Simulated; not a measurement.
# TiSi: a test of stability by relaxation and further scans

The task, for TiSi: break the symmetry and see whether a relaxation comes back and disturb the structure and relax it again.

Program: an electronic-structure code. Level of theory: DFT PBEsol, scalar-relativistic, plane waves, PAW. These are calculated values, not measurements.

## Step 1: The starting structure

The structure is orthorhombic, space group Cmmm (No. 65). Conventional cell: a = 3.605 Å, b = 4.133 Å, c = 3.793 Å, α = 90.00°, β = 90.00°, γ = 90.00°. Ti (site symmetry mmm) is surrounded by 8 Si at 2.62 to 2.80 Å and 4 Ti at 2.74 Å. Around Si (site symmetry mmm) lie 8 Ti at 2.62 to 2.80 Å and 4 Si at 2.74 Å.

As a file:

```xyz
2
Lattice="1.8027 -2.0663 0.0000 1.8027 2.0663 0.0000 0.0000 0.0000 3.7927" Properties=species:S:1:pos:R:3 pbc="T T T"
Ti    1.8027    0.0000    0.0000
Si    0.0000    0.0000    1.8964
```

It goes back to an entry of the Materials Project, which need not be the stable form.

This cell was relaxed beforehand with the same method: volume 14.13 Å³/atom, gap on the mesh none (metal).

## Step 2: Zero of the scan

Contents of input.yaml:

```yaml
crystal:
  lattice:
    - [1.8026697252, -2.066287628, 0.0]
    - [1.8026697252, 2.066287628, 0.0]
    - [0.0, 0.0, 3.7927044821]
  atoms:
    - { symbol: Ti, position: [0.5, 0.5, 0.0] }
    - { symbol: Si, position: [0.0, 0.0, 0.5] }
basis:
  ecutwfc: 420
kpoints:
  mp_grid: { grid: [12, 12, 10] }
hamiltonian:
  xc: pbesol
scf:
  occupations: { method: gaussian, width: 0.15 }
output:
  forces: true
  stress: true
  eigenvalues: true
  write_density: true
  write_potential: true
  elf: true
  volumetric_format: npy
```

Started as:

```
$ dft run input.yaml --threads 1 --pin off --max-ram 2560MiB --backend cpu --events-out ev --progress --plain --runs-dir out
```

Standard output:

```text
Warning: RAYON_NUM_THREADS=1 ignored (pool sized by the plan → 1); use --threads N
Engine: dft, x86_64-unknown-linux-gnu
Pseudopotentials: kind: paw
Pseudopotential: Ti, paw, valence charge 12, recommended cutoff 420 eV (normal), Ti.paw
Pseudopotential: Si, paw, valence charge 4, recommended cutoff 420 eV (normal), Si.paw
Functional definition: PBEsol
  exchange = pbesol_x
  correlation = pbesol_c
Crystal: 2 atoms, lattice volume = 28.254 Å³
Basis set: ecut = 420 eV, 561 PW (Γ), exchange–correlation on 40×40×54 points (8 copies of the dense FFT grid, shifted against one another)
Bands: 12, of which v1, the nominal top of the filled ones, is band 8 counted from 1 (7 counted from 0)
Symmetry: 8 space group operations
Space group: Cmmm (ITA 65), of the structure as read, at distance tolerance 3.0e-5 Å
k-points: 258 of 1440
Non-local potential: Ti, projectors of the file, l = 0: 3, l = 1: 2, l = 2: 3, l = 3: 1
Non-local potential: Si, projectors of the file, l = 0: 2, l = 1: 2, l = 2: 2
PAW form: soft (Blöchl's): semilocal exchange-correlation on the pseudo side does not see the compensation charge
PAW frozen core: Ti, regenerated for the run's functional, and the local potential with it (the file was generated under x = pbe(κ = 0.804, μ = 0.2195149727645171), c = pbe(β = 0.06672455060314922))
PAW frozen core: Si, regenerated for the run's functional, and the local potential with it (the file was generated under x = pbe(κ = 0.804, μ = 0.2195149727645171), c = pbe(β = 0.06672455060314922))
PAW one-centre angular grid: Ti, 590 points (default); XC on 64 Gauss nodes
PAW one-centre angular grid: Si, 110 points (default); XC on 64 Gauss nodes
Initial density: superposition of atomic densities (neutral atoms: chi_scale 0, normalization atom), corrected by the library's trained network
Initial wavefunctions: pseudopotential atomic-orbital guess
Functional: x = pbesol(κ = 0.804, μ = 0.12345679012345678), c = pbesol(β = 0.046)
SCF iter   1: F=—  HF=-3096.643630 eV  |F-HF|=—  |Δ(HF+E_count)|=         —  Δρ=6.41e-3  dr2=7.79e-3  ethr=1.77e-3  ⟨swp⟩=5.0  Hψ=16453  notcnv=0
preconditioner: auto → none  [metal: Δε(μ)=0.005 eV  Ē_g=6.398 eV  σ=0.150 eV  W_gap=0.02  n_scr=6 (ndim 8)  ℏωp=19.8 eV  f_vac=0.000  D(μ)=1.08/eV (n_scr^D=6)  sad-step TF]
SCF iter   2: F=—  HF=-3096.641396 eV  |F-HF|=—  |Δ(HF+E_count)|=   2.23e-3  Δρ=3.05e-3  dr2=1.79e-3  ethr=4.87e-5  ⟨swp⟩=1.4  Hψ=5606  notcnv=0
SCF iter   3: F=—  HF=-3096.640889 eV  |F-HF|=—  |Δ(HF+E_count)|=   5.06e-4  Δρ=2.71e-4  dr2=1.01e-5  ethr=1.12e-5  ⟨swp⟩=3.0  Hψ=5288  notcnv=0
SCF iter   4: F=—  HF=-3096.640846 eV  |F-HF|=—  |Δ(HF+E_count)|=   4.38e-5  Δρ=3.87e-5  dr2=4.66e-7  ethr=6.30e-8  ⟨swp⟩=2.9  Hψ=5273  notcnv=0
iter 5 did not close the SCF: its close was put off for the readings that it lacked (scf_convergence_deferred on its scf_iter line)
SCF iter   5: F=-3096.640846 eV  HF=-3096.640846 eV  |F-HF|=5.79e-9  |Δ(HF+E_count)|=   8.78e-8  Δρ=8.23e-6  dr2=1.91e-8  ethr=2.91e-9  ⟨swp⟩=2.2  Hψ=4415  notcnv=0
SCF iter   6: F=-3096.640846 eV  HF=-3096.640846 eV  |F-HF|=8.06e-10  |Δ(HF+E_count)|=  8.69e-10  Δρ=2.06e-6  dr2=1.38e-9  ethr=1.19e-10  ⟨swp⟩=4.7  Hψ=14848  notcnv=0
SCF 1 converged in 6 iterations: F = -3096.640846 eV  dr2 = 1.38e-9
SCF converged after 6 iterations
Free energy (F): -3096.640846 eV
Harris-Foulkes:  -3096.640846 eV  (|F-HF|=8.06e-10)
Internal energy: -3096.628732 eV  (E = F + TS)
E sigma→0 (E₀):  -3096.634789 eV
Entropy (-TS):   -0.012114 eV (-6.057 meV/atom)
Fermi energy:    13.869356 eV
--- Per-component energies (eV) ---
  E_band       = -119.865257
  E_kinetic    = 318.208185
  E_local      = -943.802408  (includes V_loc(G=0)·N_el)
  E_nonlocal   = 35.328572
  E_hartree    = 408.187020
  E_xc         = -154.146546
  E_vxc        = -172.003622  (∫ρ·V_xc dr)
  E_paw        = -1522.000947  (= ΣΔE_a)
  E_vpaw       = -173.968850  (= ΣTr[D̂ρ^β])
  E_aug_tail   = 0.000125  (compensation charges beyond the density's cutoff)
  E_ewald      = -1238.573678
  E_core_change = 0.170945  (= ΣΔE_core)
  E_smearing   = -0.012114  (= −TS)
  E_closure    = -0.000000  (closes the sum)
  Σ components = -3096.640846   (vs F -3096.640846, Δ=0.00e0)
--- Forces (eV/Å), atoms counted from 1 ---
  atom   1  Ti     0.00000000     0.00000000     0.00000000
  atom   2  Si     0.00000000     0.00000000     0.00000000
  max |Σ_I F_I| component: 1.28e-29 eV/Å
--- Stress (GPa, compression-positive) ---
        0.109599       0.000000       0.000000
        0.000000      -0.092884       0.000000
        0.000000       0.000000      -0.056470
  P = ⅓ Tr σ = -0.0133 GPa (-0.133 kbar)
--- Band table (eV; the first three rows and the last of 258) ---
  k-point 0: bands = ["-42.5327", "-19.0624", "-18.6002", "-18.4865", "1.8726", "11.2791", "12.0257", "12.6022", "15.6298", "16.2547", "16.9783", "19.3357"]
  k-point 1: bands = ["-42.5325", "-19.0670", "-18.6001", "-18.4863", "1.9696", "10.5137", "12.6288", "12.6334", "15.4924", "16.1720", "16.9848", "19.6100"]
  k-point 2: bands = ["-42.5320", "-19.0792", "-18.5996", "-18.4859", "2.2459", "9.4117", "12.7003", "13.3234", "15.1897", "15.9783", "17.0017", "20.3117"]
  k-point 257: bands = ["-42.3644", "-19.1275", "-19.0515", "-18.9295", "8.8895", "9.8673", "10.2897", "10.9638", "16.0598", "16.3477", "16.6592", "18.0241"]
```

It took 2.2 s on 1 thread of AMD EPYC 9R45 (Zen 5), shared host; peak memory 0.43 GiB.

Axes a, b and c in the maps are those of this run's conventional cell (a, b, c = 3.605, 4.133, 3.793 Å).

Density in a lattice plane of the grid's cell (edges 3.61 and 3.79 Å, at 0.000 of the third edge), which holds Ti and Si.

Values in e/Å³, 12 rows by 12 columns:
```
 0.20  0.20  0.21  0.49  2.22  6.30  8.36  6.30  2.22  0.49  0.21  0.20
 0.29  0.28  0.26  0.33  0.75  2.19  3.21  2.19  0.75  0.33  0.26  0.28
 0.42  0.40  0.35  0.30  0.29  0.37  0.43  0.37  0.29  0.30  0.35  0.40
 0.39  0.41  0.42  0.34  0.25  0.21  0.19  0.21  0.25  0.34  0.42  0.41
 0.16  0.25  0.39  0.36  0.26  0.19  0.17  0.19  0.26  0.36  0.39  0.25
 0.05  0.14  0.34  0.37  0.27  0.19  0.16  0.19  0.27  0.37  0.34  0.14
 0.16  0.25  0.39  0.36  0.26  0.19  0.17  0.19  0.26  0.36  0.39  0.25
 0.39  0.41  0.42  0.34  0.25  0.21  0.19  0.21  0.25  0.34  0.42  0.41
 0.42  0.40  0.35  0.30  0.29  0.37  0.43  0.37  0.29  0.30  0.35  0.40
 0.29  0.28  0.26  0.33  0.75  2.19  3.21  2.19  0.75  0.33  0.26  0.28
 0.20  0.20  0.21  0.49  2.22  6.30  8.36  6.30  2.22  0.49  0.21  0.20
 0.17  0.18  0.20  0.64  3.38  8.45 10.23  8.45  3.38  0.64  0.20  0.18
```
Columns run along the first of these edges and rows up along the second, over one cell in 12 and 12 even steps from the bottom left corner. Atoms in the plane (fractional): Ti at (0.50, 0.00), Si at (0.00, 0.50).

ELF in the same plane.

Values, 12 rows by 12 columns:
```
0.50 0.38 0.14 0.15 0.52 0.53 0.34 0.53 0.52 0.15 0.14 0.38
0.72 0.64 0.38 0.16 0.27 0.54 0.62 0.54 0.27 0.16 0.38 0.64
0.82 0.79 0.69 0.38 0.14 0.15 0.19 0.15 0.14 0.38 0.69 0.79
0.60 0.65 0.72 0.63 0.38 0.20 0.14 0.20 0.38 0.63 0.72 0.65
0.35 0.35 0.56 0.68 0.56 0.36 0.27 0.36 0.56 0.68 0.56 0.35
0.56 0.32 0.44 0.66 0.60 0.42 0.33 0.42 0.60 0.66 0.44 0.32
0.35 0.35 0.56 0.68 0.56 0.36 0.27 0.36 0.56 0.68 0.56 0.35
0.60 0.65 0.72 0.63 0.38 0.20 0.14 0.20 0.38 0.63 0.72 0.65
0.82 0.79 0.69 0.38 0.14 0.15 0.19 0.15 0.14 0.38 0.69 0.79
0.72 0.64 0.38 0.16 0.27 0.54 0.62 0.54 0.27 0.16 0.38 0.64
0.50 0.38 0.14 0.15 0.52 0.53 0.34 0.53 0.52 0.15 0.14 0.38
0.37 0.26 0.08 0.19 0.57 0.28 0.00 0.28 0.57 0.19 0.08 0.26
```
Columns run along the first of these edges and rows up along the second, over one cell in 12 and 12 even steps from the bottom left corner. Atoms in the plane (fractional): Ti at (0.50, 0.00), Si at (0.00, 0.50).

Both are smooth fields of the valence electrons: close to the nuclei they are not physical.

Maxima of ELF outside the ion cores: 0.82 beside Si, off the lines to its neighbours, 0.9 Å from Si.

The reference gives a free energy of -3096.6408 eV, pressure -0.01 GPa, largest force 0.000 eV/Å and gap on the mesh none (metal).

## Step 3: The disturbance

All atoms moved at random, sigma 0.05 Å a component. Displacements in the unstrained cell, with the mean shift removed:

```tsv
atom	ux (Å)	uy (Å)	uz (Å)
Ti1	-0.043	0.070	-0.023
Si2	0.043	-0.070	0.023
```

## Step 4: The disturbed cell, one point

Contents of input.yaml:

```yaml
crystal:
  lattice:
    - [1.8026697252, -2.066287628, 0.0]
    - [1.8026697252, 2.066287628, 0.0]
    - [0.0, 0.0, 3.7927044821]
  atoms:
    - { symbol: Ti, position: [0.471185991, 0.505142244, -0.0060139843] }
    - { symbol: Si, position: [0.028814009, -0.005142244, 0.5060139843] }
basis:
  ecutwfc: 420
kpoints:
  mp_grid: { grid: [12, 12, 10] }
hamiltonian:
  xc: pbesol
scf:
  occupations: { method: gaussian, width: 0.15 }
output:
  forces: true
  stress: true
  eigenvalues: true
```

Started as:

```
$ dft run input.yaml --threads 1 --pin off --max-ram 2560MiB --backend cpu --events-out ev --progress --plain --runs-dir out
```

Standard output, cut to the lines that bear on the results:

```text
Warning: RAYON_NUM_THREADS=1 ignored (pool sized by the plan → 1); use --threads N
[...]
Pseudopotentials: kind: paw
Pseudopotential: Ti, paw, valence charge 12, recommended cutoff 420 eV (normal), Ti.paw
Pseudopotential: Si, paw, valence charge 4, recommended cutoff 420 eV (normal), Si.paw
Functional definition: PBEsol
[...]
Crystal: 2 atoms, lattice volume = 28.254 Å³
[...]
  atom   1  Ti     0.53211879    -0.19570652     0.40440607
  atom   2  Si    -0.53211923     0.19570353    -0.40440955
[...]
--- Stress (GPa, compression-positive) ---
        0.665569       0.147476       0.646895
        0.147477       0.952762      -0.556778
        0.646894      -0.556778       1.475476
  P = ⅓ Tr σ = 1.0313 GPa (10.313 kbar)
--- Band table (eV; the first three rows and the last of 724) ---
  k-point 0: bands = ["-42.5338", "-19.0659", "-18.6027", "-18.4897", "1.8753", "11.2418", "12.0513", "12.5774", "15.6383", "16.2391", "16.9642", "19.3583"]
[...]
```

It took 7 s on 1 thread of AMD EPYC 9R45 (Zen 5), shared host; peak memory 0.65 GiB.

(Continued in part 2 of 3.)
